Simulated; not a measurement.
**CH6O3SZr: one molecule under many settings**

How do the results and run time of CH6O3SZr respond when the settings are drawn wide?

Method: the settings change from run to run; program: unnamed code, Gaussian basis.

## Step 1: The geometry

The geometry comes from an earlier relaxation with PBE0-D4 in a triple-zeta def2 set; it is a stationary point, not always the lowest conformer. Zr takes a core potential in def2 sets; no spin-orbit term is included.

SMILES `C[O][Zr]([OH])([OH])[SH]`, 12 atoms, charge 0, spin multiplicity 1.

Atoms are counted from 1 here; the program's logs count them from 0.

Bond lengths: C1–O2 1.388 Å, C1–H7 1.095 Å, C1–H8 1.095 Å, C1–H9 1.095 Å, O2–Zr3 1.906 Å, Zr3–O4 1.920 Å, Zr3–O5 1.916 Å, Zr3–S6 2.484 Å, O4–H10 0.952 Å, O5–H11 0.952 Å, S6–H12 1.346 Å. Angles: O2–C1–H7 110.6°, O2–C1–H8 110.5°, O2–C1–H9 110.3°, H7–C1–H8 108.4°, H7–C1–H9 108.5°, H8–C1–H9 108.4°, C1–O2–Zr3 177.7°, O2–Zr3–O4 108.6°, O2–Zr3–O5 110.7°, O2–Zr3–S6 108.8°, O4–Zr3–O5 113.8°, O4–Zr3–S6 108.9°, O5–Zr3–S6 105.9°, Zr3–O4–H10 168.3°, Zr3–O5–H11 165.7°, Zr3–S6–H12 91.9°.

## Step 2: r2SCAN0/ANO-RCC-VTZP

This run has D3(BJ) with three-body dispersion, high accuracy.

The input, in.yaml:

```yaml
crystal:
  periodic: [false, false, false]
  atoms:
    - {symbol: C, position_ang: [0.019838, -1.532380, 1.711769]}
    - {symbol: O, position_ang: [-0.031181, -0.671159, 0.624039]}
    - {symbol: Zr, position_ang: [-0.104292, 0.569892, -0.820193]}
    - {symbol: O, position_ang: [1.689780, 0.998558, -1.352616]}
    - {symbol: O, position_ang: [-1.191397, -0.109505, -2.244711]}
    - {symbol: S, position_ang: [-1.227709, 2.642961, -0.037769]}
    - {symbol: H, position_ang: [1.058636, -1.740559, 1.989713]}
    - {symbol: H, position_ang: [-0.471900, -2.481460, 1.473358]}
    - {symbol: H, position_ang: [-0.487806, -1.087299, 2.573884]}
    - {symbol: H, position_ang: [2.560907, 1.056163, -1.731764]}
    - {symbol: H, position_ang: [-1.666972, -0.657125, -2.861928]}
    - {symbol: H, position_ang: [-0.147882, 3.011915, 0.676217]}
basis:
  gaussian: {orbitals: ANO-RCC-VTZP}
hamiltonian: {xc: {name: r2SCAN0}, dispersion: d3bjatm}
accuracy: high
```

On the command line:

```console
> dft run in.yaml --threads 2 --pin off --events-out ev --progress --plain --max-ram 32768MiB --backend cpu
```

The program printed:

```text
Functional definition: r2SCAN0
  name "r2SCAN0"
  cite "Bursch, Neugebauer, Ehlert & Grimme, J. Chem. Phys. 156, 134105 (2022) doi:10.1063/5.0086040"
  cite "Furness, Kaplan, Ning, Perdew & Sun, J. Phys. Chem. Lett. 11, 8208 (2020) doi:10.1021/acs.jpclett.0c02405"
  cite "Furness, Kaplan, Ning, Perdew & Sun, J. Phys. Chem. Lett. 11, 9248 (2020) doi:10.1021/acs.jpclett.0c03077"
  parent r2scan
  parameter a = 0.25
  parameter k0 = 0.174
  parameter k1 = 0.065
  parameter a1 = 4.9479
  exchange = (1 - a)*r2scan_x(k0 = k0, k1 = k1, a1 = a1) + a*exact_x
  correlation = r2scan_c
5861 factors; integrals over basis functions are off by at most 4.5e-9 eV
mean field evaluation 1: about -116050.1673 eV, gradient 9.6e1 eV
mean field evaluation 2: about -115997.4549 eV, gradient 2.0e2 eV
mean field evaluation 4: about -116065.5523 eV, gradient 8.4e0 eV
mean field evaluation 8: about -116065.8806 eV, gradient 1.1e0 eV
mean field evaluation 16: about -116065.8834 eV, gradient 4.5e-4 eV
mean field -116065.88340236 eV, -4265.3425427555 hartree, gradient 3.0e-8 eV, S^2 0.000000; 0 other end points of the search recorded, 0 dependent functions left out
reference -116065.88340490 eV, -4265.3425428487 hartree; 46, 46 occupied and 260, 260 virtual orbitals, 5861 factors
Total energy: -116065.97497404 eV, -4265.3459079527 hartree
Relativity: scalar
```

Run time: 6.1 min. Hardware: 2 threads, shared host; peak memory 4.2 GiB.

## Step 3: CAM-B3LYP/def2-mTZVP

Set apart from the defaults: D3(BJ) dispersion, high accuracy.

Changes to in.yaml since step 2:

```diff
@@ -16,4 +16,4 @@
 basis:
-  gaussian: {orbitals: ANO-RCC-VTZP}
-hamiltonian: {xc: {name: r2SCAN0}, dispersion: d3bjatm}
+  gaussian: {orbitals: def2-mTZVP}
+hamiltonian: {xc: {name: CAM-B3LYP}, dispersion: d3bj}
 accuracy: high
```

The command is unchanged.

The program printed, cut to the lines that bear on the results:

```text
Functional definition: CAM-B3LYP
  name "CAM-B3LYP"
  cite "Yanai, Tew & Handy, Chem. Phys. Lett. 393, 51 (2004) doi:10.1016/j.cplett.2004.06.011"
  cite "Iikura, Tsuneda, Yanai & Hirao, J. Chem. Phys. 115, 3540 (2001) doi:10.1063/1.1383587"
  cite "Becke, Phys. Rev. A 38, 3098 (1988) doi:10.1103/PhysRevA.38.3098"
  cite "Lee, Yang & Parr, Phys. Rev. B 37, 785 (1988) doi:10.1103/PhysRevB.37.785"
  cite "Vosko, Wilk & Nusair, Can. J. Phys. 58, 1200 (1980) doi:10.1139/p80-159"
[...]
  # Exact exchange under (alpha + beta erf(omega r))/r, Becke's under what is left of 1/r.
[...]
3285 factors; integrals over basis functions are off by at most 2.3e-8 eV
747 factors; integrals over basis functions are off by at most 2.1e-9 eV
[...]
mean field -19397.25259220 eV, -712.8358848332 hartree, gradient 8.1e-9 eV, S^2 0.000000; 0 other end points of the search recorded, 0 dependent functions left out
reference -19397.25262036 eV, -712.8358858682 hartree; 32, 32 occupied and 132, 132 virtual orbitals, 3285 factors
Total energy: -19397.48976975 eV, -712.8446009474 hartree
```

It took 23 s on 2 threads, shared host; peak memory 1.1 GiB.

## Step 4: RPBE/STO-3G

Set apart from the defaults: D4 dispersion, high accuracy.

Changes to in.yaml since step 3:

```diff
@@ -16,4 +16,5 @@
 basis:
-  gaussian: {orbitals: def2-mTZVP}
-hamiltonian: {xc: {name: CAM-B3LYP}, dispersion: d3bj}
+  gaussian: {orbitals: STO-3G}
+hamiltonian: {xc: {name: RPBE}, dispersion: d4}
 accuracy: high
+output: {forces: true}
```

Launched as before.

The program printed, cut to the lines that bear on the results:

```text
Functional definition: RPBE
  name "RPBE"
  cite "Hammer, Hansen & Nørskov, Phys. Rev. B 59, 7413 (1999) doi:10.1103/PhysRevB.59.7413"
  cite "Perdew, Burke & Ernzerhof, Phys. Rev. Lett. 77, 3865 (1996) doi:10.1103/PhysRevLett.77.3865"
[...]
1306 factors; integrals over basis functions are off by at most 3.4e-9 eV
[...]
mean field -113267.48335048 eV, -4162.5032376723 hartree, gradient 8.4e-8 eV, S^2 0.000000; 0 other end points of the search recorded, 0 dependent functions left out
[...]
reference -113267.48335381 eV, -4162.5032377948 hartree; 46, 46 occupied and 16, 16 virtual orbitals, 1306 factors
Total energy: -113268.28648384 eV, -4162.5327522789 hartree
Atom 0 at     0.019838    -1.532380     1.711769 Å, force     0.049746    -0.509460     0.585559 eV/Å
Atom 1 at    -0.031181    -0.671159     0.624039 Å, force    -0.123079     1.878090    -2.185315 eV/Å
Atom 2 at    -0.104292     0.569892    -0.820193 Å, force    -0.068402     0.579577    -0.604646 eV/Å
Atom 3 at     1.689780     0.998558    -1.352616 Å, force    -4.720963    -0.375171     1.994791 eV/Å
Atom 4 at    -1.191397    -0.109505    -2.244711 Å, force     2.509774     2.807315     3.417926 eV/Å
Atom 5 at    -1.227709     2.642961    -0.037769 Å, force    -0.130195    -1.311505    -0.895903 eV/Å
Atom 6 at     1.058636    -1.740559     1.989713 Å, force     0.970478    -0.346033     0.452198 eV/Å
Atom 7 at    -0.471900    -2.481460     1.473358 Å, force    -0.444974    -1.030042    -0.034675 eV/Å
Atom 8 at    -0.487806    -1.087299     2.573884 Å, force    -0.457395     0.265673     0.982401 eV/Å
Atom 9 at     2.560907     1.056163    -1.731764 Å, force     3.609799     0.179571    -1.601196 eV/Å
Atom 10 at    -1.666972    -0.657125    -2.861928 Å, force    -1.920372    -2.328926    -2.557959 eV/Å
Atom 11 at    -0.147882     3.011915     0.676217 Å, force     0.725582     0.190912     0.446819 eV/Å
Dipole moment:     0.345444    -0.499897    -0.182294 e Å
```

Wall time 7 s (2 threads, shared host).

Largest force 5.139 eV/Å, dipole 3.05 D.

## Step 5: wB97X-V/def2-SVP

Options: high accuracy.

Changes to in.yaml since step 4:

```diff
@@ -16,4 +16,4 @@
 basis:
-  gaussian: {orbitals: STO-3G}
-hamiltonian: {xc: {name: RPBE}, dispersion: d4}
+  gaussian: {orbitals: def2-SVP}
+hamiltonian: {xc: {name: wB97X-V}}
 accuracy: high
```

Same command.

The program printed, cut to the lines that bear on the results:

```text
Functional definition: wB97X-V
  name "wB97X-V"
  cite "Mardirossian & Head-Gordon, Phys. Chem. Chem. Phys. 16, 9904 (2014) doi:10.1039/C3CP54374A"
  cite "Becke, J. Chem. Phys. 107, 8554 (1997) doi:10.1063/1.475007"
  cite "Vydrov & Van Voorhis, J. Chem. Phys. 133, 244103 (2010) doi:10.1063/1.3521275"
[...]
      + integral(e_c_pw_opposite_spin*poly(b97_u_opposite, cos0, cos1)) + vv10(b, c)
3058 factors; integrals over basis functions are off by at most 1.7e-8 eV
561 factors; integrals over basis functions are off by at most 1.8e-9 eV
[...]
mean field -19384.35014098 eV, -712.3617284965 hartree, gradient 2.4e-8 eV, S^2 0.000000; 0 other end points of the search recorded, 0 dependent functions left out
[...]
reference -19384.35014060 eV, -712.3617284827 hartree; 32, 32 occupied and 103, 103 virtual orbitals, 3058 factors
Total energy: -19384.35014060 eV, -712.3617284827 hartree
[...]
Atom 2 at    -0.104292     0.569892    -0.820193 Å, force    -0.078881     0.173014    -0.098458 eV/Å
Atom 3 at     1.689780     0.998558    -1.352616 Å, force    -0.210681    -0.056734     0.075170 eV/Å
Atom 4 at    -1.191397    -0.109505    -2.244711 Å, force     0.148945     0.073211     0.176854 eV/Å
Atom 5 at    -1.227709     2.642961    -0.037769 Å, force    -0.106049    -0.001953    -0.057825 eV/Å
Atom 6 at     1.058636    -1.740559     1.989713 Å, force     0.307806    -0.083422     0.111423 eV/Å
Atom 7 at    -0.471900    -2.481460     1.473358 Å, force    -0.144133    -0.301885    -0.039755 eV/Å
Atom 8 at    -0.487806    -1.087299     2.573884 Å, force    -0.148662     0.107534     0.283663 eV/Å
Atom 9 at     2.560907     1.056163    -1.731764 Å, force     0.301495     0.054063    -0.115233 eV/Å
Atom 10 at    -1.666972    -0.657125    -2.861928 Å, force    -0.174847    -0.146263    -0.234180 eV/Å
Atom 11 at    -0.147882     3.011915     0.676217 Å, force     0.102198     0.057540     0.088199 eV/Å
Dipole moment:     0.461800    -0.679328    -0.131572 e Å
```

Run time: 85 s. Hardware: 2 threads, shared host; peak memory 1.1 GiB.

Largest force 0.338 eV/Å, dipole 4.00 D.

## Step 6: r2SCAN/def2-TZVPD

Set apart from the defaults: multiplicity 3.

Changes to in.yaml since step 5:

```diff
@@ -16,5 +16,5 @@
 basis:
-  gaussian: {orbitals: def2-SVP}
-hamiltonian: {xc: {name: wB97X-V}}
-accuracy: high
+  gaussian: {orbitals: def2-TZVPD}
+magnetization: {spin_polarized: true, initial_magnetization: 2}
+hamiltonian: {xc: {name: r2SCAN}}
 output: {forces: true}
```

Launched as before.

The program printed, cut to the lines that bear on the results:

```text
Functional definition: r2SCAN
  name "r2SCAN"
  cite "Furness, Kaplan, Ning, Perdew & Sun, J. Phys. Chem. Lett. 11, 8208 (2020) doi:10.1021/acs.jpclett.0c02405"
  cite "Furness, Kaplan, Ning, Perdew & Sun, J. Phys. Chem. Lett. 11, 9248 (2020) doi:10.1021/acs.jpclett.0c03077"
  parent r2scan
[...]
1646 factors; their error is unknown
[...]
mean field -19393.44065359 eV, -712.6957986733 hartree, gradient 1.5e-5 eV, S^2 2.008604; 10 other end points of the search recorded, 0 dependent functions left out
[...]
reference -19393.44069857 eV, -712.6958003264 hartree; 33, 31 occupied and 264, 266 virtual orbitals, 1646 factors
Total energy: -19393.44069857 eV, -712.6958003264 hartree
Atom 0 at     0.019838    -1.532380     1.711769 Å, force     0.082859    -0.293631     0.077808 eV/Å
Atom 1 at    -0.031181    -0.671159     0.624039 Å, force    -0.296408    -0.048969     0.725841 eV/Å
Atom 2 at    -0.104292     0.569892    -0.820193 Å, force    -0.617884    -0.436795    -0.082390 eV/Å
Atom 3 at     1.689780     0.998558    -1.352616 Å, force     0.542080     0.356184    -0.279070 eV/Å
Atom 4 at    -1.191397    -0.109505    -2.244711 Å, force    -0.300492    -0.508228    -1.024081 eV/Å
Atom 5 at    -1.227709     2.642961    -0.037769 Å, force    -1.769562    -0.732106    -1.047510 eV/Å
Atom 6 at     1.058636    -1.740559     1.989713 Å, force     0.023721     0.013865     0.027266 eV/Å
Atom 7 at    -0.471900    -2.481460     1.473358 Å, force    -0.031562    -0.014408     0.020380 eV/Å
Atom 8 at    -0.487806    -1.087299     2.573884 Å, force    -0.011507     0.011395     0.009054 eV/Å
Atom 9 at     2.560907     1.056163    -1.731764 Å, force     0.255300     0.116492    -0.171690 eV/Å
Atom 10 at    -1.666972    -0.657125    -2.861928 Å, force    -0.015464    -0.101534    -0.100137 eV/Å
Atom 11 at    -0.147882     3.011915     0.676217 Å, force     2.138919     1.637735     1.844528 eV/Å
Dipole moment:     0.146969    -0.396780     0.012387 e Å
```

Wall time 2.7 min (2 threads, shared host); peak memory 1.1 GiB.

Largest force 3.265 eV/Å, dipole 2.03 D, ⟨S²⟩ 2.009.

(Continued in part 2 of 2.)
